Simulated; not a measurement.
**TaO+ (quintet): PBE, r2SCAN, PBE0, B3LYP, wB97M-V, B2PLYP, RPA-PBE over vertical gaps between states, def2-TZVPP**

Aim: run TaO+ (quintet) with these functionals over vertical gaps between states, and hold them against the top wave-function level at the same points.

The runs use an electronic-structure code, Gaussian basis; def2-TZVPP, all electrons in the functionals, frozen cores in the correlation of double hybrids and RPA.

Plan: PBE, r2SCAN, PBE0, B3LYP, wB97M-V, B2PLYP, RPA-PBE, at charge 1, quintet; charge 1, triplet; charge 1, septet.

10 further runs of the same task are left out: 7 for a known fault of the program, 3 set aside as unsound or not needed. Runs told in other sessions of the task aren't counted.

### 1 What is computed

The geometry is a PBE0/def2-TZVP stationary point (not a proven minimum). No spin-orbit coupling is included. Elements past krypton take def2 core potentials.

2 atoms, charge 1, spin multiplicity 5.

Atoms are counted from 1 here; the program's logs count them from 0.

Bond lengths: Ta1–O2 1.864 Å.

No dispersion term is added; wB97M-V holds VV10 nonlocal correlation. B3LYP takes the VWN-RPA correlation.

The geometry shown and the zero of energy belong to the point charge 1, quintet. The yardstick, UCCSD(T), and other wave-function levels (R restricted, U unrestricted, valence and pair active spaces) come from earlier runs.

### 2 PBE, charge 1, quintet

Contents of in.yaml:

```yaml
crystal:
  periodic: [false, false, false]
  atoms:
    - {symbol: Ta, position_ang: [0.000000, 0.000000, 0.000000]}
    - {symbol: O, position_ang: [0.000000, 0.000000, 1.864200]}
basis:
  gaussian: {orbitals: def2-TZVPP}
total_charge: 1
magnetization: {spin_polarized: true, initial_magnetization: 4}
hamiltonian: {xc: {name: PBE}}
output: {orbitals: {seedname: orbitals}}
```

Started as:

```
> dft run in.yaml --threads 1 --pin off --events-out ev --progress --plain --max-ram 4096MiB --backend cpu
```

The program printed:

```text
Functional definition: PBE
  name "PBE"
  cite "Perdew, Burke & Ernzerhof, Phys. Rev. Lett. 77, 3865 (1996) doi:10.1103/PhysRevLett.77.3865"
  parent pbe
  parameter kappa = 0.804
  parameter beta = 0.06672455060314922
  exchange = pbe_x(kappa = kappa, mu = beta*pi^2/3)
  correlation = pbe_c(beta = beta)
488 factors; their error is unknown
mean field evaluation 1: about -3566.7652 eV, gradient 6.6e1 eV
mean field evaluation 2: about -3356.6900 eV, gradient 1.6e2 eV
mean field evaluation 4: about -3584.5013 eV, gradient 1.5e1 eV
mean field evaluation 8: about -3585.4894 eV, gradient 3.1e-2 eV
mean field evaluation 16: about -3585.4820 eV, gradient 7.2e-6 eV
mean field evaluation 32: about -3584.7237 eV, gradient 6.8e0 eV
mean field evaluation 64: about -3584.5805 eV, gradient 6.6e-2 eV
mean field evaluation 96: about -3584.6344 eV, gradient 6.2e-1 eV
mean field evaluation 128: about -3583.6032 eV, gradient 1.1e1 eV
mean field evaluation 160: about -3584.0025 eV, gradient 4.9e-1 eV
mean field -3585.48195522 eV, -131.7640315273 hartree, gradient 1.9e-6 eV, S^2 6.003366; 13 other end points of the search recorded, 0 dependent functions left out
reference -3585.48199510 eV, -131.7640329930 hartree; 12, 8 occupied and 75, 79 virtual orbitals, 488 factors
Total energy: -3585.48199510 eV, -131.7640329930 hartree
```

It took 16 s on 1 thread of AMD EPYC 7R13, shared host.

From the report: ⟨S²⟩ of the determinant 6.003 (pure quintet: 6.00).

### 3 PBE, charge 1, triplet

in.yaml, as its differences from that of step 2:

```diff
@@ -8,3 +8,3 @@
 total_charge: 1
-magnetization: {spin_polarized: true, initial_magnetization: 4}
+magnetization: {spin_polarized: true, initial_magnetization: 2}
 hamiltonian: {xc: {name: PBE}}
```

The command is unchanged.

The program printed:

```text
Functional definition: PBE
  name "PBE"
  cite "Perdew, Burke & Ernzerhof, Phys. Rev. Lett. 77, 3865 (1996) doi:10.1103/PhysRevLett.77.3865"
  parent pbe
  parameter kappa = 0.804
  parameter beta = 0.06672455060314922
  exchange = pbe_x(kappa = kappa, mu = beta*pi^2/3)
  correlation = pbe_c(beta = beta)
488 factors; their error is unknown
mean field evaluation 1: about -3543.6108 eV, gradient 1.0e2 eV
mean field evaluation 2: about -3147.3445 eV, gradient 1.7e2 eV
mean field evaluation 4: about -3574.7197 eV, gradient 5.9e1 eV
mean field evaluation 8: about -3588.1194 eV, gradient 9.8e0 eV
mean field evaluation 16: about -3588.4840 eV, gradient 2.7e-3 eV
mean field evaluation 32: about -3584.2841 eV, gradient 1.2e-1 eV
mean field evaluation 64: about -3586.5462 eV, gradient 1.4e0 eV
mean field evaluation 96: about -3586.5398 eV, gradient 6.1e-1 eV
mean field -3588.48397829 eV, -131.8743538405 hartree, gradient 2.7e-6 eV, S^2 2.036842; 9 other end points of the search recorded, 0 dependent functions left out
reference -3588.48401539 eV, -131.8743552038 hartree; 11, 9 occupied and 76, 78 virtual orbitals, 488 factors
Total energy: -3588.48401539 eV, -131.8743552038 hartree
```

Run time: 9.5 s. Hardware: 1 thread of AMD EPYC 7R13, shared host.

From the report: ⟨S²⟩ of the determinant 2.037 (pure triplet: 2.00).

From charge 1, quintet: -3.002 eV.

### 4 PBE, charge 1, septet

in.yaml, as its differences from that of step 3:

```diff
@@ -8,3 +8,3 @@
 total_charge: 1
-magnetization: {spin_polarized: true, initial_magnetization: 2}
+magnetization: {spin_polarized: true, initial_magnetization: 6}
 hamiltonian: {xc: {name: PBE}}
```

Same command.

The program printed, cut to the lines that bear on the results:

```text
Functional definition: PBE
  name "PBE"
  cite "Perdew, Burke & Ernzerhof, Phys. Rev. Lett. 77, 3865 (1996) doi:10.1103/PhysRevLett.77.3865"
  parent pbe
[...]
488 factors; their error is unknown
[...]
mean field -3579.72805379 eV, -131.5525795498 hartree, gradient 5.6e-6 eV, S^2 12.003162; 13 other end points of the search recorded, 0 dependent functions left out
reference -3579.72809895 eV, -131.5525812095 hartree; 13, 7 occupied and 74, 80 virtual orbitals, 488 factors
Total energy: -3579.72809895 eV, -131.5525812095 hartree
```

Run time: 14 s. Hardware: 1 thread of AMD EPYC 7R13, shared host.

From the report: ⟨S²⟩ of the determinant 12.003 (pure septet: 12.00).

From charge 1, quintet: +5.754 eV.

### 5 r2SCAN, charge 1, quintet

Contents of in.yaml:

```yaml
crystal:
  periodic: [false, false, false]
  atoms:
    - {symbol: Ta, position_ang: [0.000000, 0.000000, 0.000000]}
    - {symbol: O, position_ang: [0.000000, 0.000000, 1.864200]}
basis:
  gaussian: {orbitals: def2-TZVPP}
total_charge: 1
magnetization: {spin_polarized: true, initial_magnetization: 4}
hamiltonian: {xc: {name: r2SCAN}}
output: {forces: true}
```

Launched as before.

The program printed, cut to the lines that bear on the results:

```text
Functional definition: r2SCAN
  name "r2SCAN"
  cite "Furness, Kaplan, Ning, Perdew & Sun, J. Phys. Chem. Lett. 11, 8208 (2020) doi:10.1021/acs.jpclett.0c02405"
  cite "Furness, Kaplan, Ning, Perdew & Sun, J. Phys. Chem. Lett. 11, 9248 (2020) doi:10.1021/acs.jpclett.0c03077"
  parent r2scan
[...]
488 factors; their error is unknown
[...]
mean field -3586.83227633 eV, -131.8136549129 hartree, gradient 8.5e-10 eV, S^2 6.005955; 27 other end points of the search recorded, 0 dependent functions left out
[...]
reference -3586.83229015 eV, -131.8136554209 hartree; 12, 8 occupied and 75, 79 virtual orbitals, 488 factors
Total energy: -3586.83229015 eV, -131.8136554209 hartree
Atom 0 at     0.000000     0.000000     0.000000 Å, force     0.000005     0.000013    -0.399647 eV/Å
Atom 1 at     0.000000     0.000000     1.864200 Å, force    -0.000005    -0.000013     0.399647 eV/Å
Dipole moment:    -0.001240    -0.000386    -0.627819 e Å
```

Run time: 79 s. Hardware: 1 thread of AMD EPYC 7R13, shared host; peak memory 0.25 GiB.

From the report: ⟨S²⟩ of the determinant 6.006 (pure quintet: 6.00).

### 6 r2SCAN, charge 1, triplet

in.yaml, as its differences from that of step 5:

```diff
@@ -8,4 +8,3 @@
 total_charge: 1
-magnetization: {spin_polarized: true, initial_magnetization: 4}
+magnetization: {spin_polarized: true, initial_magnetization: 2}
 hamiltonian: {xc: {name: r2SCAN}}
-output: {forces: true}
```

Launched as before.

The program printed, cut to the lines that bear on the results:

```text
Functional definition: r2SCAN
  name "r2SCAN"
  cite "Furness, Kaplan, Ning, Perdew & Sun, J. Phys. Chem. Lett. 11, 8208 (2020) doi:10.1021/acs.jpclett.0c02405"
  cite "Furness, Kaplan, Ning, Perdew & Sun, J. Phys. Chem. Lett. 11, 9248 (2020) doi:10.1021/acs.jpclett.0c03077"
  parent r2scan
[...]
488 factors; their error is unknown
[...]
mean field -3589.38843470 eV, -131.9075920002 hartree, gradient 5.0e-6 eV, S^2 2.082344; 6 other end points of the search recorded, 0 dependent functions left out
reference -3589.38844812 eV, -131.9075924936 hartree; 11, 9 occupied and 76, 78 virtual orbitals, 488 factors
Total energy: -3589.38844812 eV, -131.9075924936 hartree
```

Run time: 28 s. Hardware: 1 thread of AMD EPYC 7R13, shared host.

From the report: ⟨S²⟩ of the determinant 2.082 (pure triplet: 2.00).

From charge 1, quintet: -2.556 eV.

### 7 r2SCAN, charge 1, septet

in.yaml, as its differences from that of step 6:

```diff
@@ -8,3 +8,4 @@
 total_charge: 1
-magnetization: {spin_polarized: true, initial_magnetization: 2}
+magnetization: {spin_polarized: true, initial_magnetization: 6}
 hamiltonian: {xc: {name: r2SCAN}}
+output: {forces: true}
```

Same command.

The program printed, cut to the lines that bear on the results:

```text
Functional definition: r2SCAN
  name "r2SCAN"
  cite "Furness, Kaplan, Ning, Perdew & Sun, J. Phys. Chem. Lett. 11, 8208 (2020) doi:10.1021/acs.jpclett.0c02405"
  cite "Furness, Kaplan, Ning, Perdew & Sun, J. Phys. Chem. Lett. 11, 9248 (2020) doi:10.1021/acs.jpclett.0c03077"
  parent r2scan
[...]
488 factors; their error is unknown
[...]
mean field -3581.38914977 eV, -131.6136237013 hartree, gradient 2.9e-9 eV, S^2 12.006495; 13 other end points of the search recorded, 0 dependent functions left out
[...]
reference -3581.38916645 eV, -131.6136243141 hartree; 13, 7 occupied and 74, 80 virtual orbitals, 488 factors
Total energy: -3581.38916645 eV, -131.6136243141 hartree
Atom 0 at     0.000000     0.000000     0.000000 Å, force    -0.000000     0.000000   -10.061568 eV/Å
Atom 1 at     0.000000     0.000000     1.864200 Å, force     0.000000    -0.000000    10.061568 eV/Å
Dipole moment:    -0.000000     0.000000     0.263493 e Å
```

Wall time 49 s (1 thread of AMD EPYC 7R13, shared host).

From the report: ⟨S²⟩ of the determinant 12.006 (pure septet: 12.00).

From charge 1, quintet: +5.443 eV.

### 8 PBE0, charge 1, quintet

in.yaml, as its differences from that of step 7:

```diff
@@ -8,4 +8,4 @@
 total_charge: 1
-magnetization: {spin_polarized: true, initial_magnetization: 6}
-hamiltonian: {xc: {name: r2SCAN}}
-output: {forces: true}
+magnetization: {spin_polarized: true, initial_magnetization: 4}
+hamiltonian: {xc: {name: PBE0}}
+output: {forces: true, orbitals: {seedname: orbitals}}
```

The command is unchanged.

The program printed, cut to the lines that bear on the results:

```text
Functional definition: PBE0
  name "PBE0"
  cite "Adamo & Barone, J. Chem. Phys. 110, 6158 (1999) doi:10.1063/1.478522"
  cite "Perdew, Burke & Ernzerhof, Phys. Rev. Lett. 77, 3865 (1996) doi:10.1103/PhysRevLett.77.3865"
  parent pbe
[...]
559 factors; their error is unknown
[...]
mean field -3584.43207572 eV, -131.7254491676 hartree, gradient 7.5e-6 eV, S^2 6.003842; 5 other end points of the search recorded, 0 dependent functions left out
[...]
reference -3584.43210522 eV, -131.7254502515 hartree; 12, 8 occupied and 75, 79 virtual orbitals, 559 factors
Total energy: -3584.43210522 eV, -131.7254502515 hartree
Atom 0 at     0.000000     0.000000     0.000000 Å, force     0.000000     0.000000     0.048218 eV/Å
Atom 1 at     0.000000     0.000000     1.864200 Å, force    -0.000000    -0.000000    -0.048218 eV/Å
Dipole moment:    -0.000000     0.000000    -0.660520 e Å
```

Wall time 9 s (1 thread of AMD EPYC 7R13, shared host).

From the report: ⟨S²⟩ of the determinant 6.004 (pure quintet: 6.00).

### 9 PBE0, charge 1, triplet

in.yaml, as its differences from that of step 8:

```diff
@@ -8,4 +8,4 @@
 total_charge: 1
-magnetization: {spin_polarized: true, initial_magnetization: 4}
+magnetization: {spin_polarized: true, initial_magnetization: 2}
 hamiltonian: {xc: {name: PBE0}}
-output: {forces: true, orbitals: {seedname: orbitals}}
+output: {orbitals: {seedname: orbitals}}
```

Launched as before.

The program printed, cut to the lines that bear on the results:

```text
Functional definition: PBE0
  name "PBE0"
  cite "Adamo & Barone, J. Chem. Phys. 110, 6158 (1999) doi:10.1063/1.478522"
  cite "Perdew, Burke & Ernzerhof, Phys. Rev. Lett. 77, 3865 (1996) doi:10.1103/PhysRevLett.77.3865"
  parent pbe
[...]
559 factors; their error is unknown
[...]
mean field -3586.79338261 eV, -131.8122255950 hartree, gradient 4.6e-6 eV, S^2 2.081904; 4 other end points of the search recorded, 0 dependent functions left out
reference -3586.79341007 eV, -131.8122266042 hartree; 11, 9 occupied and 76, 78 virtual orbitals, 559 factors
Total energy: -3586.79341007 eV, -131.8122266042 hartree
```

Run time: 8.5 s. Hardware: 1 thread of AMD EPYC 7R13, shared host.

From the report: ⟨S²⟩ of the determinant 2.082 (pure triplet: 2.00).

From charge 1, quintet: -2.361 eV.

Orbitals, density, ELF and potential are computed afterwards from the orbital file.

Frontier orbitals at PBE0/def2-TZVPP (alpha spin), with the share of their density that lies nearest to each atom:

| orbital | energy (eV) | lies on |
| --- | --- | --- |
| HOMO-1 | -13.95 | Ta1 99 % |
| HOMO | -13.40 | Ta1 96 % |
| LUMO | -10.42 | Ta1 98 % |

ELF in a plane through or near 2 of the atoms.

Ten even steps from '0' (0.00) to '9' (0.90):
```
0000000000000000000000000000
0000000111100000000000000000
0000011222110000000000000000
0000012222111011110000000000
0000011222111111211100000000
0000011112111124444321000000
0000000123322146677643100000
0000001257865258899875300000
0000014688788458879987410000
0000025894068568626998510000
0000026894068568536998510000
0000014688788458889987410000
0000001257865258889875300000
0000001123422146676643100000
0000011112111124444321000000
0000111222111111111100000000
0000012222111011111000000000
0000011222110000000000000000
0000000011100000000000000000
0000000000000000000000000000
```
The map spans 7.1 Å across and 5.2 Å up, centred on the molecule. Atoms in the plane (x, y in Å): Ta1 (-0.9, 0.0), O2 (0.9, 0.0).

log10 of the density (e/Å³) in the same plane.

Ten even steps from ' ' (-4.0) to '@' (1.3):
```
        ....::::::::::::::::........                    
    ......::::::----------::::::::::......              
  ....::::--------======------------::::::....          
  ..::::----======================------::::::..        
....::::----======++++++++============------::..        
..::::----====++++++**++++++++++++++++======--::..      
..::----====++++**####****************++++==--::::..    
..::----==++****##%%%%######**########****++==--::..    
..::----==++**##%%%%%%%%%%####%%%%%%%%##****==--::::    
..::----==++####%%%%**%%%%%%##%%%%@@@@%%****++--::::..  
..::----==++####%%%%++%%%%%%##%%%%@@@@%%****++--::::..  
..::----==++**##%%%%%%%%%%####%%%%%%%%##****==--::::    
..::----==++****##%%%%%%####**########****++==--::..    
..::----====++++**####****************++++==--::::..    
..::::----====++++****++++++++++++++++======--::..      
....::::----======++++++==============------::..        
  ..::::----======================------::::::..        
  ....::::--------======------------::::::....          
    ......::::::----------::::::::::......              
        ....::::::::::::::::........                    
```
The map spans 7.1 Å across and 5.2 Å up, centred on the molecule. Atoms in the plane (x, y in Å): Ta1 (-0.9, 0.0), O2 (0.9, 0.0).

On the surface of density 0.002 e/bohr³ the electrostatic potential runs from 2.80 V near O2 to 10.52 V near Ta1.

The spin density lies nearest to Ta1 84 %; O2 16 % (beta excess).

### 10 PBE0, charge 1, septet

in.yaml, as its differences from that of step 9:

```diff
@@ -8,4 +8,4 @@
 total_charge: 1
-magnetization: {spin_polarized: true, initial_magnetization: 2}
+magnetization: {spin_polarized: true, initial_magnetization: 6}
 hamiltonian: {xc: {name: PBE0}}
-output: {orbitals: {seedname: orbitals}}
+output: {forces: true, orbitals: {seedname: orbitals}}
```

The command is unchanged.

The program printed, cut to the lines that bear on the results:

```text
Functional definition: PBE0
  name "PBE0"
  cite "Adamo & Barone, J. Chem. Phys. 110, 6158 (1999) doi:10.1063/1.478522"
  cite "Perdew, Burke & Ernzerhof, Phys. Rev. Lett. 77, 3865 (1996) doi:10.1103/PhysRevLett.77.3865"
  parent pbe
[...]
559 factors; their error is unknown
[...]
mean field -3579.13642195 eV, -131.5308374810 hartree, gradient 1.7e-6 eV, S^2 12.004418; 6 other end points of the search recorded, 0 dependent functions left out
[...]
reference -3579.13645594 eV, -131.5308387301 hartree; 13, 7 occupied and 74, 80 virtual orbitals, 559 factors
Total energy: -3579.13645594 eV, -131.5308387301 hartree
Atom 0 at     0.000000     0.000000     0.000000 Å, force     0.000000     0.000000    -9.866774 eV/Å
Atom 1 at     0.000000     0.000000     1.864200 Å, force    -0.000000    -0.000000     9.866774 eV/Å
Dipole moment:    -0.000000     0.000000     0.244909 e Å
```

It took 13 s on 1 thread of AMD EPYC 7R13, shared host.

From the report: ⟨S²⟩ of the determinant 12.004 (pure septet: 12.00).

From charge 1, quintet: +5.296 eV.

### 11 B3LYP, charge 1, quintet

Contents of in.yaml:

```yaml
crystal:
  periodic: [false, false, false]
  atoms:
    - {symbol: Ta, position_ang: [0.000000, 0.000000, 0.000000]}
    - {symbol: O, position_ang: [0.000000, 0.000000, 1.864200]}
basis:
  gaussian: {orbitals: def2-TZVPP}
total_charge: 1
magnetization: {spin_polarized: true, initial_magnetization: 4}
hamiltonian: {xc: {name: B3LYP}}
```

Launched as before.

The program printed, cut to the lines that bear on the results:

```text
Functional definition: B3LYP
  name "B3LYP"
  cite "Stephens, Devlin, Chabalowski & Frisch, J. Phys. Chem. 98, 11623 (1994) doi:10.1021/j100096a001"
  cite "Becke, Phys. Rev. A 38, 3098 (1988) doi:10.1103/PhysRevA.38.3098"
  cite "Lee, Yang & Parr, Phys. Rev. B 37, 785 (1988) doi:10.1103/PhysRevB.37.785"
  cite "Vosko, Wilk & Nusair, Can. J. Phys. 58, 1200 (1980) doi:10.1139/p80-159"
[...]
525 factors; their error is unknown
[...]
mean field -3587.28149947 eV, -131.8301635589 hartree, gradient 5.1e-6 eV, S^2 6.002416; 5 other end points of the search recorded, 0 dependent functions left out
reference -3587.28168584 eV, -131.8301704076 hartree; 12, 8 occupied and 75, 79 virtual orbitals, 525 factors
Total energy: -3587.28168584 eV, -131.8301704076 hartree
```

Wall time 8.5 s (1 thread of AMD EPYC 7R13, shared host).

From the report: ⟨S²⟩ of the determinant 6.002 (pure quintet: 6.00).

### 12 B3LYP, charge 1, triplet

in.yaml, as its differences from that of step 11:

```diff
@@ -8,3 +8,3 @@
 total_charge: 1
-magnetization: {spin_polarized: true, initial_magnetization: 4}
+magnetization: {spin_polarized: true, initial_magnetization: 2}
 hamiltonian: {xc: {name: B3LYP}}
```

Launched as before.

The program printed, cut to the lines that bear on the results:

```text
Functional definition: B3LYP
  name "B3LYP"
  cite "Stephens, Devlin, Chabalowski & Frisch, J. Phys. Chem. 98, 11623 (1994) doi:10.1021/j100096a001"
  cite "Becke, Phys. Rev. A 38, 3098 (1988) doi:10.1103/PhysRevA.38.3098"
  cite "Lee, Yang & Parr, Phys. Rev. B 37, 785 (1988) doi:10.1103/PhysRevB.37.785"
  cite "Vosko, Wilk & Nusair, Can. J. Phys. 58, 1200 (1980) doi:10.1139/p80-159"
[...]
525 factors; their error is unknown
[...]
mean field -3589.91648926 eV, -131.9269976474 hartree, gradient 1.7e-5 eV, S^2 2.038245; 4 other end points of the search recorded, 0 dependent functions left out
reference -3589.91667199 eV, -131.9270043628 hartree; 11, 9 occupied and 76, 78 virtual orbitals, 525 factors
Total energy: -3589.91667199 eV, -131.9270043628 hartree
```

It took 6.5 s on 1 thread of AMD EPYC 7R13, shared host.

From the report: ⟨S²⟩ of the determinant 2.038 (pure triplet: 2.00).

From charge 1, quintet: -2.635 eV.

### 13 B3LYP, charge 1, septet

in.yaml, as its differences from that of step 12:

```diff
@@ -8,3 +8,3 @@
 total_charge: 1
-magnetization: {spin_polarized: true, initial_magnetization: 2}
+magnetization: {spin_polarized: true, initial_magnetization: 6}
 hamiltonian: {xc: {name: B3LYP}}
```

Launched as before.

The program printed, cut to the lines that bear on the results:

```text
Functional definition: B3LYP
  name "B3LYP"
  cite "Stephens, Devlin, Chabalowski & Frisch, J. Phys. Chem. 98, 11623 (1994) doi:10.1021/j100096a001"
  cite "Becke, Phys. Rev. A 38, 3098 (1988) doi:10.1103/PhysRevA.38.3098"
  cite "Lee, Yang & Parr, Phys. Rev. B 37, 785 (1988) doi:10.1103/PhysRevB.37.785"
  cite "Vosko, Wilk & Nusair, Can. J. Phys. 58, 1200 (1980) doi:10.1139/p80-159"
[...]
525 factors; their error is unknown
[...]
mean field -3581.66361042 eV, -131.6237099440 hartree, gradient 2.3e-6 eV, S^2 12.003661; 8 other end points of the search recorded, 0 dependent functions left out
reference -3581.66380394 eV, -131.6237170557 hartree; 13, 7 occupied and 74, 80 virtual orbitals, 525 factors
Total energy: -3581.66380394 eV, -131.6237170557 hartree
```

Wall time 14 s (1 thread of AMD EPYC 7R13, shared host).

From the report: ⟨S²⟩ of the determinant 12.004 (pure septet: 12.00).

From charge 1, quintet: +5.618 eV.

(Continued in part 2 of 2.)
